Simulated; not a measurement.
**MgF2: energies, forces and stress near the listed structure**

How do energy, forces, pressure and gap of MgF2 change under random distortions, further strains and shifts, swapped elements, distortions that keep the symmetry? Each case is one self-consistent run.

Computed with an electronic-structure code (DFT PBE, scalar-relativistic, plane waves, PAW, unless a step's input says otherwise).

## (1) The starting structure

It takes space group Amm2 (No. 38, orthorhombic). Conventional cell: a = 3.245 Å, b = 2.831 Å, c = 6.991 Å, α = 90.00°, β = 90.00°, γ = 90.00°. Mg (site symmetry mm2) has 7 F at 2.01 to 2.18 Å as nearest neighbours. Around F (site symmetry mm2) lie 4 Mg at 2.18 Å. F (site symmetry mm2) has 3 Mg at 2.01 to 2.05 Å as nearest neighbours.

Structure file:

```cif
data_structure
_symmetry_space_group_name_H-M 'P 1'
_symmetry_Int_Tables_number 1
_cell_length_a 3.2449
_cell_length_b 3.7713
_cell_length_c 3.7713
_cell_angle_alpha 44.085
_cell_angle_beta 90.000
_cell_angle_gamma 90.000
_cell_volume 32.11
loop_
_atom_site_label
_atom_site_type_symbol
_atom_site_fract_x
_atom_site_fract_y
_atom_site_fract_z
_atom_site_occupancy
Mg1 Mg 0.50000 0.01288 0.01288 1
F1 F 0.00000 0.56224 0.56224 1
F2 F 0.50000 0.29988 0.29988 1
```

The structure comes from the Materials Project (structure only).

## (2) Substitution of an element, cell strained: Mg → Zn, first probe

The change: Zn takes all sites of Mg, and lengths are scaled by 0.955 as a first guess of the size; strain xx, yy, zz, yz, xz, xy = +0.6, +0.6, +0.6, +0.0, +0.0, +0.0 %.

Input file input.yaml:

```yaml
crystal:
  lattice:
    - [3.1184826332, 0.0, 0.0]
    - [0.0, 1.3602367138, 3.3594930079]
    - [0.0, -1.3602367138, 3.3594930079]
  atoms:
    - { symbol: Zn, position: [0.5, 0.012882, 0.012882] }
    - { symbol: F, position: [0.0, 0.562239, 0.562239] }
    - { symbol: F, position: [0.5, 0.2998785, 0.2998785] }
basis:
  ecutwfc: 420
kpoints:
  mp_grid: { grid: [6, 8, 8] }
hamiltonian:
  xc: pbe
scf:
  occupations: { method: gaussian, width: 0.1 }
output:
  forces: true
  stress: true
  eigenvalues: true
```

The run is started by

```
$ dft run input.yaml --threads 1 --pin off --max-ram 1331MiB --backend cpu --events-out ev --progress --plain --runs-dir out
```

Log, shortened:

```text
Warning: RAYON_NUM_THREADS=1 ignored (pool sized by the plan → 1); use --threads N
[...]
Pseudopotentials: kind: paw
Pseudopotential: Zn, paw, valence charge 12, recommended cutoff 420 eV (normal), Zn.paw
Pseudopotential: F, paw, valence charge 7, recommended cutoff 420 eV (normal), F.paw
Functional definition: PBE
[...]
Crystal: 3 atoms, lattice volume = 28.501 Å³
Basis set: ecut = 420 eV, 545 PW (Γ), exchange–correlation on 48×50×50 points (8 copies of the dense FFT grid, shifted against one another)
Bands: 17, of which v1, the nominal top of the filled ones, is band 13 counted from 1 (12 counted from 0)
Symmetry: 4 space group operations
Space group: Amm2 (ITA 38), of the structure as read, at distance tolerance 3.1e-5 Å
k-points: 84 of 384 (time reversal used)
[...]
SCF iter   1: F=—  HF=-4936.067425 eV  |F-HF|=—  |Δ(HF+E_count)|=         —  Δρ=2.28e-3  dr2=1.08e-3  ethr=1.77e-3  ⟨swp⟩=5.1  Hψ=6384  notcnv=0
[...]
SCF iter   7: F=-4936.068340 eV  HF=-4936.068340 eV  |F-HF|=1.84e-9  |Δ(HF+E_count)|=   2.30e-8  Δρ=9.14e-6  dr2=1.19e-8  ethr=3.85e-10  ⟨swp⟩=5.6  Hψ=6443  notcnv=0
[...]
SCF converged after 7 iterations
Free energy (F): -4936.068340 eV
[...]
E sigma→0 (E₀):  -4936.068340 eV
Fermi energy:    7.937052 eV
[...]
--- Forces (eV/Å), atoms counted from 1 ---
  atom   1  Zn     0.00000000     0.00000000    -0.19182570
  atom   2  F      0.00000000     0.00000000     0.70619771
  atom   3  F      0.00000000     0.00000000    -0.51433194
[...]
--- Stress (GPa, compression-positive) ---
       24.499831       0.000000       0.000000
        0.000000      27.380667       0.000000
        0.000000       0.000000      31.028096
  P = ⅓ Tr σ = 27.6362 GPa (276.362 kbar)
--- Band table (eV; the first three rows and the last of 84) ---
  k-point 0: bands = ["-16.3283", "-14.5310", "0.5212", "1.8655", "2.1326", "2.5957", "3.0957", "3.1217", "4.0323", "4.0701", "5.2425", "5.2460", "5.8378", "9.8138", "18.1593", "23.0796", "24.0502"]
[...]
```

It took 3.9 s on 1 thread of an Arm CPU, shared host; peak memory 0.32 GiB.

## (3) One element swapped, cell strained: Mg → Zn

input.yaml: that of step 2 with these lines changed.

```diff
@@ -12,3 +12,3 @@
 kpoints:
-  mp_grid: { grid: [6, 8, 8] }
+  mp_grid: { grid: [8, 10, 10] }
 hamiltonian:
@@ -16,3 +16,3 @@
 scf:
-  occupations: { method: gaussian, width: 0.1 }
+  occupations: { method: gaussian, width: 0.02 }
 output:
```

The run is started by

```
$ dft run input.yaml --threads 1 --pin off --max-ram 1331MiB --backend cpu --events-out ev --progress --plain --runs-dir out
```

Log, shortened:

```text
Warning: RAYON_NUM_THREADS=1 ignored (pool sized by the plan → 1); use --threads N
[...]
[... 4 set-up lines as earlier in the session ...]
[...]
Crystal: 3 atoms, lattice volume = 28.501 Å³
Basis set: ecut = 420 eV, 545 PW (Γ), exchange–correlation on 48×50×50 points (8 copies of the dense FFT grid, shifted against one another)
Bands: 17, of which v1, the nominal top of the filled ones, is band 13 counted from 1 (12 counted from 0)
[... 2 set-up lines as earlier in the session ...]
k-points: 155 of 800 (time reversal used)
[...]
SCF iter   1: F=—  HF=-4936.067375 eV  |F-HF|=—  |Δ(HF+E_count)|=         —  Δρ=2.28e-3  dr2=1.08e-3  ethr=1.77e-3  ⟨swp⟩=5.1  Hψ=12055  notcnv=0
[...]
SCF iter   7: F=-4936.068325 eV  HF=-4936.068325 eV  |F-HF|=7.39e-10  |Δ(HF+E_count)|=   4.51e-8  Δρ=9.92e-6  dr2=1.43e-8  ethr=3.85e-10  ⟨swp⟩=5.6  Hψ=11846  notcnv=0
[...]
SCF converged after 7 iterations
Free energy (F): -4936.068325 eV
[...]
E sigma→0 (E₀):  -4936.068325 eV
Fermi energy:    7.949434 eV
[...]
--- Forces (eV/Å), atoms counted from 1 ---
  atom   1  Zn     0.00000000     0.00000000    -0.19188731
  atom   2  F      0.00000000     0.00000000     0.70623376
  atom   3  F      0.00000000     0.00000000    -0.51430910
[...]
--- Stress (GPa, compression-positive) ---
       24.510709       0.000000       0.000000
        0.000000      27.384870       0.000000
        0.000000       0.000000      31.027522
  P = ⅓ Tr σ = 27.6410 GPa (276.410 kbar)
--- Band table (eV; the first three rows and the last of 155) ---
  k-point 0: bands = ["-16.3284", "-14.5310", "0.5212", "1.8655", "2.1326", "2.5957", "3.0957", "3.1217", "4.0324", "4.0701", "5.2425", "5.2460", "5.8377", "9.8138", "18.1593", "23.0796", "24.0502"]
[...]
```

Run time: 7.3 s. Hardware: 1 thread of an Arm CPU, shared host; peak memory 0.35 GiB.

## (4) A distortion that keeps the symmetry

What differs from the listed cell: strain xx, yy, zz, yz, xz, xy = -1.4, +0.3, -3.5, +0.0, +0.0, +0.0 %; atoms moved by 0.06 Å root mean square, at most 0.08 Å.

Input file input.yaml:

```yaml
crystal:
  lattice:
    - [3.1993621329, 0.0, 0.0]
    - [0.0, 1.420099951, 3.3721313214]
    - [0.0, -1.420099951, 3.3721313214]
  atoms:
    - { symbol: Mg, position: [0.5, 0.0096995699, 0.0096995699] }
    - { symbol: F, position: [0.0, 0.5536870513, 0.5536870513] }
    - { symbol: F, position: [0.5, 0.3116128788, 0.3116128788] }
basis:
  ecutwfc: 420
kpoints:
  mp_grid: { grid: [8, 8, 8] }
hamiltonian:
  xc: pbe
scf:
  occupations: { method: gaussian, width: 0.02 }
output:
  forces: true
  stress: true
  eigenvalues: true
```

The run is started by

```
$ dft run input.yaml --threads 1 --pin off --max-ram 1331MiB --backend cpu --events-out ev --progress --plain --runs-dir out
```

Log, shortened:

```text
Warning: RAYON_NUM_THREADS=1 ignored (pool sized by the plan → 1); use --threads N
[...]
[... 1 set-up line as earlier in the session ...]
Pseudopotential: Mg, paw, valence charge 10, recommended cutoff 420 eV (normal), Mg.paw
[... 2 set-up lines as earlier in the session ...]
[...]
Crystal: 3 atoms, lattice volume = 30.642 Å³
Basis set: ecut = 420 eV, 609 PW (Γ), exchange–correlation on 48×50×50 points (8 copies of the dense FFT grid, shifted against one another)
Bands: 16, of which v1, the nominal top of the filled ones, is band 12 counted from 1 (11 counted from 0)
[... 2 set-up lines as earlier in the session ...]
k-points: 105 of 512 (time reversal used)
[...]
SCF iter   1: F=—  HF=-3544.597491 eV  |F-HF|=—  |Δ(HF+E_count)|=         —  Δρ=1.76e-3  dr2=4.61e-4  ethr=1.77e-3  ⟨swp⟩=6.1  Hψ=8555  notcnv=0
[...]
SCF iter   6: F=-3544.598343 eV  HF=-3544.598343 eV  |F-HF|=5.53e-8  |Δ(HF+E_count)|=   2.88e-7  Δρ=1.65e-5  dr2=4.57e-8  ethr=4.17e-10  ⟨swp⟩=5.0  Hψ=7499  notcnv=0
[...]
SCF converged after 6 iterations
Free energy (F): -3544.598343 eV
[...]
E sigma→0 (E₀):  -3544.598343 eV
Fermi energy:    7.139519 eV
[...]
--- Forces (eV/Å), atoms counted from 1 ---
  atom   1  Mg    -0.00000000     0.00000000     0.60259157
  atom   2  F      0.00000000    -0.00000000     1.15233771
  atom   3  F     -0.00000000     0.00000000    -1.75490662
[...]
--- Stress (GPa, compression-positive) ---
        9.460702      -0.000000       0.000000
       -0.000000       2.699628      -0.000000
        0.000000      -0.000000      13.366216
  P = ⅓ Tr σ = 8.5088 GPa (85.088 kbar)
--- Band table (eV; the first three rows and the last of 105) ---
  k-point 0: bands = ["-68.0935", "-34.8627", "-34.8337", "-34.8200", "-17.5950", "-15.9537", "0.4368", "0.8986", "2.2909", "2.4822", "3.5139", "3.6006", "10.0133", "15.8592", "19.8323", "22.2869"]
[...]
```

Wall time 3.8 s (1 thread of an Arm CPU, shared host); peak memory 0.32 GiB.

## (5) Random moves and strain, cell strained

The change: strain xx, yy, zz, yz, xz, xy = +3.8, +0.6, +1.7, -0.5, +3.0, +1.8 %; atoms moved by 0.06 Å root mean square, at most 0.08 Å.

Input file input.yaml:

```yaml
crystal:
  lattice:
    - [3.3671211364, 0.0568823082, 0.09734565]
    - [0.1296801945, 1.4084683528, 3.5484014758]
    - [0.0800577255, -1.4401387787, 3.5612246238]
  atoms:
    - { symbol: Mg, position: [0.4863722724, 0.0227848795, 0.0130488303] }
    - { symbol: F, position: [0.0194584966, 0.5524139034, 0.5572112745] }
    - { symbol: F, position: [0.494169231, 0.2998007171, 0.3047393951] }
basis:
  ecutwfc: 420
kpoints:
  mp_grid: { grid: [8, 8, 8] }
hamiltonian:
  xc: pbe
scf:
  occupations: { method: gaussian, width: 0.02 }
output:
  forces: true
  stress: true
  eigenvalues: true
```

The run is started by

```
$ dft run input.yaml --threads 1 --pin off --max-ram 1331MiB --backend cpu --events-out ev --progress --plain --runs-dir out
```

Log, shortened:

```text
Warning: RAYON_NUM_THREADS=1 ignored (pool sized by the plan → 1); use --threads N
[...]
[... 4 set-up lines as earlier in the session ...]
[...]
Crystal: 3 atoms, lattice volume = 34.056 Å³
Basis set: ecut = 420 eV, 681 PW (Γ), exchange–correlation on 48×54×54 points (8 copies of the dense FFT grid, shifted against one another)
Bands: 16, of which v1, the nominal top of the filled ones, is band 12 counted from 1 (11 counted from 0)
Symmetry: 1 space group operations
Space group: P1 (ITA 1), of the structure as read, at distance tolerance 3.2e-5 Å
k-points: 260 of 512 (time reversal used)
[...]
SCF iter   1: F=—  HF=-3544.658214 eV  |F-HF|=—  |Δ(HF+E_count)|=         —  Δρ=1.48e-3  dr2=4.23e-4  ethr=1.77e-3  ⟨swp⟩=6.0  Hψ=21086  notcnv=0
[...]
SCF iter   6: F=-3544.659302 eV  HF=-3544.659302 eV  |F-HF|=1.84e-8  |Δ(HF+E_count)|=   2.54e-7  Δρ=1.46e-5  dr2=4.64e-8  ethr=4.17e-10  ⟨swp⟩=5.0  Hψ=17699  notcnv=0
[...]
SCF converged after 6 iterations
Free energy (F): -3544.659302 eV
[...]
E sigma→0 (E₀):  -3544.659302 eV
Fermi energy:    5.573817 eV
[...]
--- Forces (eV/Å), atoms counted from 1 ---
  atom   1  Mg     0.00561250    -0.11290594    -0.19337396
  atom   2  F     -0.52796667     0.05169388     0.43086765
  atom   3  F      0.52232854     0.06121373    -0.23752505
[...]
--- Stress (GPa, compression-positive) ---
       -4.224664      -0.297499      -5.493112
       -0.297499      -1.358017       0.004141
       -5.493111       0.004141      -3.695505
  P = ⅓ Tr σ = -3.0927 GPa (-30.927 kbar)
--- Band table (eV; the first three rows and the last of 260) ---
  k-point 0: bands = ["-69.6658", "-36.4343", "-36.4203", "-36.3762", "-18.2338", "-17.0359", "-0.4570", "0.0767", "1.4608", "1.7622", "2.0348", "2.6209", "8.1520", "14.2735", "18.4540", "19.6730"]
[...]
```

Run time: 9.8 s. Hardware: 1 thread of an Arm CPU, shared host; peak memory 0.4 GiB.

Sizes of the forces (eV/Å): Mg1 0.22, F2 0.68, F3 0.58.

[end of part 1 of 2]
